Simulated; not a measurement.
# Mg2Sn: response to strain, part 2 of 2

Aim: deform Mg2Sn (equal xx and yy strain of +1 %) and compute stress, forces and field gradients with LAPW, PAW and all-electron datasets made for the crystal.

DFT LDA; a database cell (COD). «Crystal datasets» are all-electron PAW datasets made for this crystal. The steps go on from the part before.

## 5. All-electron PAW on datasets made for the crystal

Contents of input.yaml:

```yaml
crystal:
  lattice:
    - [0.0, 3.413295, 3.3795]
    - [3.413295, 0.0, 3.3795]
    - [3.413295, 3.413295, 0.0]
  atoms:
    - { symbol: Mg, position: [0.25, 0.25, 0.25] }
    - { symbol: Mg, position: [0.75, 0.75, 0.75] }
    - { symbol: Sn, position: [0.0, 0.0, 0.0] }
kpoints:
  mp_grid: { grid: [11, 11, 11] }
scf:
  occupations: { method: fermi_dirac, width: 0.08 }
hamiltonian:
  xc: lda
  pseudopotentials: { kind: all_electron, datasets: crystal }
output:
  forces: true
  stress: true
  eigenvalues: true
  efg: { contact_densities: true }
```

Command:

```
$ dft run input.yaml --threads 1 --pin off --max-ram 4096MiB --backend cpu --events-out ev --progress --plain --runs-dir out
```

What it wrote:

```text
hamiltonian.pseudopotentials.datasets: crystal makes datasets for this crystal and solves the spheres of its atoms anew in each pass: cutoff 240.0 eV, the density's 960.0 eV; for an error of 0.50 meV an atom under PBE, 1.5 meV for the cell; an energy difference from a run of another recipe may be off by several times the error for the cell, under r2SCAN by more, where some 0.1 meV an atom stays at smaller errors; Mg in spheres of 1.376 Å, 2 of its electrons in bands, 8 on its site; Sn in spheres of 1.376 Å, 14 of its electrons in bands; only band paths and densities of states list, in semicore columns, the levels of the semicore shells that are solved separately: 2s of Mg, 2p of Mg
band count auto-derived: 14 (N_el = 18.0; filled up to band 9; 13 by the electrons, moments and atoms)
Sn: output.efg is read without spin–orbit coupling, which moves field gradients at and beside such atoms by some per cent and up to a factor of two; PAW files take it under magnetization.noncollinear and magnetization.spin_orbit
Engine: dft
Pseudopotentials: kind: all_electron
Pseudopotential: Mg, paw, valence charge 10, recommended cutoff 240 eV (normal), Koelling and Harmon's equation, gaussian nucleus
Pseudopotential: Sn, paw, valence charge 14, recommended cutoff 240 eV (normal), Koelling and Harmon's equation, gaussian nucleus
Functional definition: SPW92
  exchange = slater_x
  correlation = pw_c
Crystal: 3 atoms, lattice volume = 78.746 Å³
Basis set: ecut = 240 eV, 645 PW (Γ)
Bands: 14, of which v1, the nominal top of the filled ones, is band 9 counted from 1 (8 counted from 0)
Symmetry: 16 space group operations
Space group: I4/mmm (ITA 139), of the structure as read, at distance tolerance 4.3e-5 Å
k-points: 126 of 1331
Non-local potential: Mg, projectors of the file, l = 0: 1, l = 1: 1
Non-local potential: Sn, projectors of the file, l = 0: 1, l = 1: 1, l = 2: 2
PAW form: soft (Blöchl's): semilocal exchange-correlation on the pseudo side does not see the compensation charge
PAW one-centre angular grid: Mg, 110 points (default); XC on its mesh's 2015 points in the sphere
PAW one-centre angular grid: Sn, 590 points (default); XC on its mesh's 1863 points in the sphere
Initial density: superposition of atomic densities (neutral atoms: chi_scale 0, normalization atom)
Initial wavefunctions: pseudopotential atomic-orbital guess
Functional: x = slater, c = lda
iter 1 solved again at ethr=6.51e-3 eV; its pass at ethr=1.00e-1 eV (dr2=1.17e0 eV) is discarded
SCF iter   1: F=—  HF=-178804.482809 eV  |F-HF|=—  |Δ(HF+E_count)|=         —  Δρ=2.86e-2  dr2=1.20e0  ethr=6.51e-3  ⟨swp⟩=3.2  Hψ=10655  notcnv=0
preconditioner: auto → none  [insulator: Δε(μ)=0.308 eV  Ē_g=7.487 eV  σ=0.080 eV  W_gap=0.72  n_scr=14 (ndim 8)  ℏωp=11.8 eV  f_vac=0.000  D(μ)=0.04/eV (n_scr^D=0)  ε∞_Penn≈3.5]
iter 2 solved again at ethr=4.35e-4 eV; its pass at ethr=6.51e-3 eV (dr2=7.83e-2 eV) is discarded
SCF iter   2: F=—  HF=-178804.104438 eV  |F-HF|=—  |Δ(HF+E_count)|=   3.78e-1  Δρ=9.65e-3  dr2=7.81e-2  ethr=4.35e-4  ⟨swp⟩=2.4  Hψ=8632  notcnv=0  defer=29
SCF iter   3: F=—  HF=-178804.086031 eV  |F-HF|=—  |Δ(HF+E_count)|=   1.84e-2  Δρ=2.99e-3  dr2=8.96e-3  ethr=4.34e-4  ⟨swp⟩=3.2  Hψ=3762  notcnv=0  defer=20
SCF iter   4: F=—  HF=-178804.084870 eV  |F-HF|=—  |Δ(HF+E_count)|=   1.16e-3  Δρ=5.48e-4  dr2=1.74e-4  ethr=4.98e-5  ⟨swp⟩=2.2  Hψ=2988  notcnv=0  defer=17
SCF iter   5: F=—  HF=-178804.086547 eV  |F-HF|=—  |Δ(HF+E_count)|=   1.68e-3  Δρ=1.25e-4  dr2=6.20e-6  ethr=9.68e-7  ⟨swp⟩=3.2  Hψ=4264  notcnv=0  defer=14
SCF iter   6: F=—  HF=-178804.086545 eV  |F-HF|=—  |Δ(HF+E_count)|=   2.06e-6  Δρ=3.81e-5  dr2=4.65e-7  ethr=3.45e-8  ⟨swp⟩=2.9  Hψ=3143  notcnv=0  defer=4
SCF iter   7: F=-178804.086546 eV  HF=-178804.086546 eV  |F-HF|=1.75e-10  |Δ(HF+E_count)|=   4.39e-7  Δρ=7.13e-7  dr2=6.13e-10  ethr=2.58e-9  ⟨swp⟩=3.0  Hψ=3362  notcnv=0  defer=1
SCF 1 converged in 7 iterations: F = -178804.086546 eV  dr2 = 6.13e-10
  Residual-converged pass: ⟨swp⟩=3.4  Hψ=4080  notcnv=0  max |occ|·‖R‖ = 6.5e-6 eV (tolerance 6.5e-6 eV)  dr2=5.70e-10  dr2_onsite=3.03e-9  max |Δocc| = 3.3e-9
SCF converged after 7 iterations
Free energy (F): -178804.086546 eV
Harris-Foulkes:  -178804.086546 eV  (|F-HF|=1.75e-10)
Internal energy: -178804.079265 eV  (E = F + TS)
E sigma→0 (E₀):  -178804.082906 eV
Entropy (-TS):   -0.007281 eV (-2.427 meV/atom)
Past the cutoff: the bands carry plane waves up to 1.75 times it, of which those up to 1.5 times it add -0.000156 eV an atom, each by itself; the spheres take 0.000326 eV an atom off the energy for waves past 1.75 times it
By the cutoff:   a pressure is off by up to 0.007 GPa (1.2 times the spheres' own share and the shells' term, over an atom's volume, and 0.004 GPa: a bound that held against runs at twice the plane waves)
Past the cutoffs: a stress includes 0.0016 GPa for waves and charges beyond them, in addition to the slope of what the spheres take
In the spheres:  the bands' charges fall short by 1.9e-6 e at most (sound up to 1e-3), those of shells solved beside the bands by 4.6e-8 e (sound up to 5e-4)
Fermi energy:    7.429799 eV
--- Per-component energies (eV) ---
  The terms above E_closure are by the made datasets' own strengths, without shells solved beside the bands.
--- Forces (eV/Å), atoms counted from 1 ---
  atom   1  Mg     0.00000000    -0.00000000     0.00000000
  atom   2  Mg     0.00000000    -0.00000000     0.00000000
  atom   3  Sn    -0.00000000     0.00000000     0.00000000
  max |Σ_I F_I| component: 1.73e-18 eV/Å
--- Stress (GPa, compression-positive) ---
       -2.672297       0.000000       0.000000
        0.000000      -2.672297      -0.000000
        0.000000       0.000000      -2.229675
  P = ⅓ Tr σ = -2.5248 GPa (-25.248 kbar)
  It holds what live shells' own plane waves past their cutoff add
--- PAW observables at the nuclei: V_zz in 10²¹ V/m², potentials from the cell's mean, atoms counted from 1 ---
  atom   1  Mg V_zz =    -0.005093   η = 0.0000   by run symmetry: allowed
            electrostatic potential = -1097.533907 V   contact ρ = 7720.910944 e/Å³
  atom   2  Mg V_zz =    -0.005093   η = 0.0000   by run symmetry: allowed
            electrostatic potential = -1097.533907 V   contact ρ = 7720.910944 e/Å³
  atom   3  Sn V_zz =    -0.403484   η = 0.0000   by run symmetry: allowed
            electrostatic potential = -8164.777688 V   contact ρ = 1231317.466225 e/Å³
--- Band table (eV; the first three rows and the last of 126) ---
  k-point 0: bands = ["-13.3959", "-13.3942", "-13.3942", "-13.3589", "-13.3567", "-1.5823", "7.4619", "7.4619", "7.5038", "8.6402", "9.5906", "9.6454"]
  k-point 1: bands = ["-13.3958", "-13.3940", "-13.3939", "-13.3589", "-13.3567", "-1.5171", "6.6350", "7.3547", "7.3862", "8.9325", "9.7695", "9.8092"]
  k-point 2: bands = ["-13.3955", "-13.3937", "-13.3932", "-13.3587", "-13.3566", "-1.3267", "5.4207", "7.1256", "7.1651", "8.6439", "10.0745", "10.0844"]
  k-point 125: bands = ["-13.3992", "-13.3882", "-13.3880", "-13.3586", "-13.3560", "0.1240", "3.0393", "5.0082", "5.4372", "7.4235", "7.9984", "14.1458"]
```

It took 13 s on 1 thread of Arm Neoverse V1, shared host; peak memory 0.58 GiB.

This run gives: pressure -2.52 GPa; no gap; Vzz Mg1 -0.01 (η = 0.00), Sn3 -0.40 (η = 0.00) (10²¹ V/m²).

## 6. Stress and forces compared

Stress (GPa, compression positive):

```
          method     xx     yy     zz    yz    xz    xy
            LAPW  -2.67  -2.67  -2.23  0.00  0.00  0.00
             PAW  -2.69  -2.69  -2.25  0.00  0.00  0.00
crystal datasets  -2.67  -2.67  -2.23  0.00  0.00  0.00
```

| method | pressure (GPa) | Vzz Mg1 (10²¹ V/m²) | Vzz Sn3 (10²¹ V/m²) | SCF cycles, by the record's count |
| --- | --- | --- | --- | --- |
| LAPW | -2.52 | – | – | 7 |
| PAW | -2.54 | 0.00 | -0.40 | 7 |
| crystal datasets | -2.52 | -0.01 | -0.40 | 7 |

## 7. Summary of results

What follows sums up all 2 parts.

```
                                 quantity                                              value
                                 pressure  LAPW -2.52, PAW -2.54, crystal datasets -2.52 GPa
largest shear or deviatoric stress (LAPW)                                           0.30 GPa
```

**Reading.** The largest part of the stress beyond the pressure is 0.30 GPa in size, in the zz component; the atoms are carried along and not relaxed. No run of the undeformed cell stands beside it, so pressure and stress hold what the given cell had before the change, as far as its symmetry allows. PAW: stress within 0.02 GPa of LAPW. Crystal datasets: stress within 0.01 GPa of LAPW.
